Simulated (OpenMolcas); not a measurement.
**Mn⁴⁺ among point charges: CASSCF and CASPT2 levels and susceptibility**

Aim: the splitting of the states of Mn⁴⁺ in the field of 6 point charges, its lowest levels with spin-orbit coupling and its magnetic susceptibility.

Method: state-averaged CASSCF and CASPT2, spin-orbit coupling by RASSI with atomic mean-field integrals. Code: OpenMolcas 26.06.

### 1 The system

| Property | Result |
| --- | --- |
| Species | Mn⁴⁺ (manganese, Z = 25, 21 electrons) |
| Basis | ANO-RCC-VDZP [5s4p2d1f], 34 functions |
| Scalar Hamiltonian | DKH2, point nucleus |
| Inactive shells | 1s 2s 2p 3s 3p |
| Active space | 3 electrons in 5 orbitals (3d) |
| Some configurations of this space | 3d³ |
| Orbitals | optimised for each spin and parity, averaged over all roots |

Outer shells as boxes (Hund's rule):

3d3
```
3d [↑ ][↑ ][↑ ][  ][  ]
```

The ion sits among 6 point charges of -2 e arranged as a trigonal prism (D3h), 1.89 Å from the ion, with a polar angle of 44.2° against the regular 49.1°.

Each step is its own input file, run in one work folder so that later steps find the files of earlier ones. Labels, J, g values, rates, χT and fits are worked out afterwards by a script from the matrices that RASSI stores.

### 2 One- and two-electron integrals

Contents of a.inp:

```
&GATEWAY
Coord
1

Mn 0.0 0.0 0.0
Basis=ANO-RCC-VDZP
Group=NoSym
NoMove
AngMom=0.0 0.0 0.0
AMFI
XField
6 Angstrom 0
1.317406 0.000000 1.355191 -2.000000
-0.658703 1.140907 1.355191 -2.000000
-0.658703 -1.140907 1.355191 -2.000000
1.317406 0.000000 -1.355191 -2.000000
-0.658703 1.140907 -1.355191 -2.000000
-0.658703 -1.140907 -1.355191 -2.000000
&SEWARD
```

Launch:

```bash
$ OMP_NUM_THREADS=1 MOLCAS_MEM=1689 MOLCAS_PROJECT=a pymolcas a.inp > a.log
```

Output:

```text
Basis set label: MN.ANO-RCC...5S4P2D1F.

      Electronic valence basis set:
      ------------------
      Associated Effective Charge  25.000000 au
      Associated Actual Charge     25.000000 au
      Nuclear Model: Point charge

      Shell  nPrim  nBasis  Cartesian Spherical Contaminant
         s      21       5        X
         p      15       4        X
         d      10       2                 X
         f       6       1                 X
                  Relativistic Douglas-Kroll-Hess integrals:
                    - DKH order of Hamiltonian: 2
                    - DKH order of Properties : 0
                  Atomic mean-field integrals
```

### 3 Reference wave functions, quartets, 10 roots

Contents of a.inp:

```
&RASSCF
FileOrb=start.orb
Symmetry=1
Spin=4
nActEl=3 0 0
Inactive=9
Ras2=5
CIRoot=10 10 1
SDav=10
CIMx=300
Iter=120 100
PrWF=0.3
OrbListing=Nothing
MaxOrb=0
>>> COPY $Project.JobIph JOB001
```

start.orb holds the contracted functions of the basis, ordered by shell, or the orbitals of the step before.

Output:

```text
Wave function specifications:
      -----------------------------

      Number of closed shell electrons          18
      Number of electrons in active shells       3
      Max number of holes in RAS1 space          0
      Max nr of electrons in RAS3 space          0
      Number of inactive orbitals                9
      Number of active orbitals                  5
      Number of secondary orbitals              20
      Spin quantum number                      1.5
      State symmetry                             1
Orbital specifications:
      -----------------------

      Symmetry species                           1
                                                 a
      Frozen orbitals                            0
      Inactive orbitals                          9
      Active orbitals                            5
      RAS1 orbitals                              0
      RAS2 orbitals                              5
      RAS3 orbitals                              0
      Secondary orbitals                        20
      Deleted orbitals                           0
      Number of basis functions                 34
      Number of CSFs                            10
      Number of root(s) required                10
      Iter CI   SX   CI       RASSCF       Energy    max ROT     max BLB   max BLB  Level Ln srch  Step   QN
          iter iter root      energy       change     param      element    value   shift minimum  type update
 Nr of preliminary CI iterations:   1
      Total energies have been shifted. Add                -1000.00 au
        1   1    8    0  -166.56163658    0.00E+00  -2.42E-01*   9  22 1 -6.24E-01*  0.00   0.00    SX    NO
        2   1    7    0  -166.95427018   -3.93E-01* -4.21E-02    8  21 1  2.13E-01*  0.14   0.00    SX    NO
        3   1    7    0  -166.96842496   -1.42E-02* -2.34E-02    9  22 1 -3.86E-02*  0.06   0.00    SX    NO
        4   1    7    0  -166.96982035   -1.40E-03*  1.10E-02    8  21 1  1.94E-02*  0.09   0.00    SX    NO
        5   1    7    0  -166.97006627   -2.46E-04*  6.03E-03    9  22 1 -7.68E-03*  0.08   0.68    QN   YES
        6   1    6    0  -166.97013583   -6.96E-05*  2.71E-03   12  16 1  7.76E-04*  0.08   0.95    QN   YES
        7   1    6    0  -166.97013687   -1.04E-06*  1.15E-03    9  22 1  7.91E-04*  0.08   0.58    LS   YES
        8   1    6    0  -166.97013811   -1.25E-06*  1.04E-04    8  21 1  1.85E-04*  0.08   1.00    QN   YES
        9   1    4    0  -166.97013815   -3.86E-08* -2.23E-05    7  14 1  1.47E-05   0.08   0.96    QN   YES
       10   1    4    0  -166.97013815   -5.29E-10   4.25E-06    9  22 1 -4.71E-06   0.08   0.84    QN   YES
      Convergence after 10 iterations
       11   1    4    0  -166.97013815   -6.43E-11   4.25E-06    7  14 1  1.50E-06   0.08   0.84    QN   YES
      Natural orbitals and occupation numbers for root  1
      sym 1:   0.935625   0.064375   1.000000   0.064375   0.935625
      Natural orbitals and occupation numbers for root  2
      sym 1:   0.799757   0.799757   0.200243   0.200243   1.000000
      Natural orbitals and occupation numbers for root  3
      sym 1:   0.799757   0.200243   1.000000   0.799757   0.200243
::    RASSCF root number  1 Total energy:  -1167.01932403
::    RASSCF root number  2 Total energy:  -1167.00871668
::    RASSCF root number  3 Total energy:  -1167.00871668
::    RASSCF root number  4 Total energy:  -1166.99037632
::    RASSCF root number  5 Total energy:  -1166.99036402
::    RASSCF root number  6 Total energy:  -1166.98915778
::    RASSCF root number  7 Total energy:  -1166.98915778
::    RASSCF root number  8 Total energy:  -1166.91734550
::    RASSCF root number  9 Total energy:  -1166.91734550
::    RASSCF root number 10 Total energy:  -1166.87087723
```

### 4 CASSCF: doublets, 40 roots

Contents of a.inp:

```
&RASSCF
FileOrb=start.orb
Symmetry=1
Spin=2
nActEl=3 0 0
Inactive=9
Ras2=5
CIRoot=40 40 1
SDav=40
CIMx=300
Iter=120 100
PrWF=0.3
OrbListing=Nothing
MaxOrb=0
>>> COPY $Project.JobIph JOB002
```

Output:

```text
Wave function specifications:
      -----------------------------

      Number of closed shell electrons          18
      Number of electrons in active shells       3
      Max number of holes in RAS1 space          0
      Max nr of electrons in RAS3 space          0
      Number of inactive orbitals                9
      Number of active orbitals                  5
      Number of secondary orbitals              20
      Spin quantum number                      0.5
      State symmetry                             1
Orbital specifications:
      -----------------------

      Symmetry species                           1
                                                 a
      Frozen orbitals                            0
      Inactive orbitals                          9
      Active orbitals                            5
      RAS1 orbitals                              0
      RAS2 orbitals                              5
      RAS3 orbitals                              0
      Secondary orbitals                        20
      Deleted orbitals                           0
      Number of basis functions                 34
      Number of CSFs                            40
      Number of root(s) required                40
      Iter CI   SX   CI       RASSCF       Energy    max ROT     max BLB   max BLB  Level Ln srch  Step   QN
          iter iter root      energy       change     param      element    value   shift minimum  type update
 Nr of preliminary CI iterations:   1
      Total energies have been shifted. Add                -1000.00 au
        1   1    7    0  -166.83689083    0.00E+00  -1.59E-02   10  23 1 -1.22E-02*  0.07   0.00    SX    NO
        2   1    7    0  -166.83759488   -7.04E-04*  4.47E-03    9  22 1 -1.18E-02*  0.06   0.00    SX    NO
        3   1    7    0  -166.83766205   -6.72E-05*  2.74E-03    8  20 1  3.89E-03*  0.07   0.00    SX    NO
        4   1    7    0  -166.83767419   -1.21E-05*  2.02E-03    8  20 1 -1.78E-03*  0.06   0.00    SX    NO
        5   1    6    0  -166.83767672   -2.53E-06* -1.03E-03    8  20 1  7.78E-04*  0.06   0.63    QN   YES
        6   1    5    0  -166.83767803   -1.32E-06* -1.70E-04    9  22 1  1.00E-04   0.06   0.97    QN   YES
        7   1    5    0  -166.83767805   -1.33E-08* -4.91E-05    9  22 1 -6.72E-05   0.06   0.65    QN   YES
        8   1    3    0  -166.83767805   -5.41E-09  -6.76E-07    7  10 1  3.09E-07   0.06   1.00    QN   YES
      Convergence after  8 iterations
        9   1    3    0  -166.83767805   -3.64E-12  -6.76E-07   10  18 1  8.97E-08   0.06   1.00    QN   YES
      Natural orbitals and occupation numbers for root  1
      sym 1:   0.878984   0.121003   0.939492   0.121028   0.939492
      Natural orbitals and occupation numbers for root  2
      sym 1:   0.878984   0.121028   0.939492   0.121003   0.939492
      Natural orbitals and occupation numbers for root  3
      sym 1:   0.774104   0.774104   0.500000   0.500000   0.451792
::    RASSCF root number  1 Total energy:  -1166.92472224
::    RASSCF root number  2 Total energy:  -1166.92472224
::    RASSCF root number  3 Total energy:  -1166.91402262
::    RASSCF root number  4 Total energy:  -1166.91398118
::    RASSCF root number  5 Total energy:  -1166.90845161
::    RASSCF root number  6 Total energy:  -1166.90845161
::    RASSCF root number  7 Total energy:  -1166.90772323
::    RASSCF root number  8 Total energy:  -1166.90457819
::    RASSCF root number  9 Total energy:  -1166.90457819
::    RASSCF root number 10 Total energy:  -1166.90304779
::    RASSCF root number 11 Total energy:  -1166.90304779
::    RASSCF root number 12 Total energy:  -1166.89352699
::    RASSCF root number 13 Total energy:  -1166.88830793
::    RASSCF root number 14 Total energy:  -1166.88830792
::    RASSCF root number 15 Total energy:  -1166.87736351
::    RASSCF root number 16 Total energy:  -1166.87736351
::    RASSCF root number 17 Total energy:  -1166.87277292
::    RASSCF root number 18 Total energy:  -1166.87276804
::    RASSCF root number 19 Total energy:  -1166.86925513
::    RASSCF root number 20 Total energy:  -1166.86714589
::    RASSCF root number 21 Total energy:  -1166.86714589
::    RASSCF root number 22 Total energy:  -1166.86230242
::    RASSCF root number 23 Total energy:  -1166.86230242
::    RASSCF root number 24 Total energy:  -1166.85784339
::    RASSCF root number 25 Total energy:  -1166.85784339
::    RASSCF root number 26 Total energy:  -1166.85505816
::    RASSCF root number 27 Total energy:  -1166.85292439
::    RASSCF root number 28 Total energy:  -1166.85292439
::    RASSCF root number 29 Total energy:  -1166.79390242
::    RASSCF root number 30 Total energy:  -1166.79387027
```

[end of part 1 of 2]

Time and hardware: of two timed runs behind this, the shorter took 3.9 s of wall time and the longer 10 s, on one thread of Arm Neoverse V1. The hosts were shared with other jobs, which can slow a run.
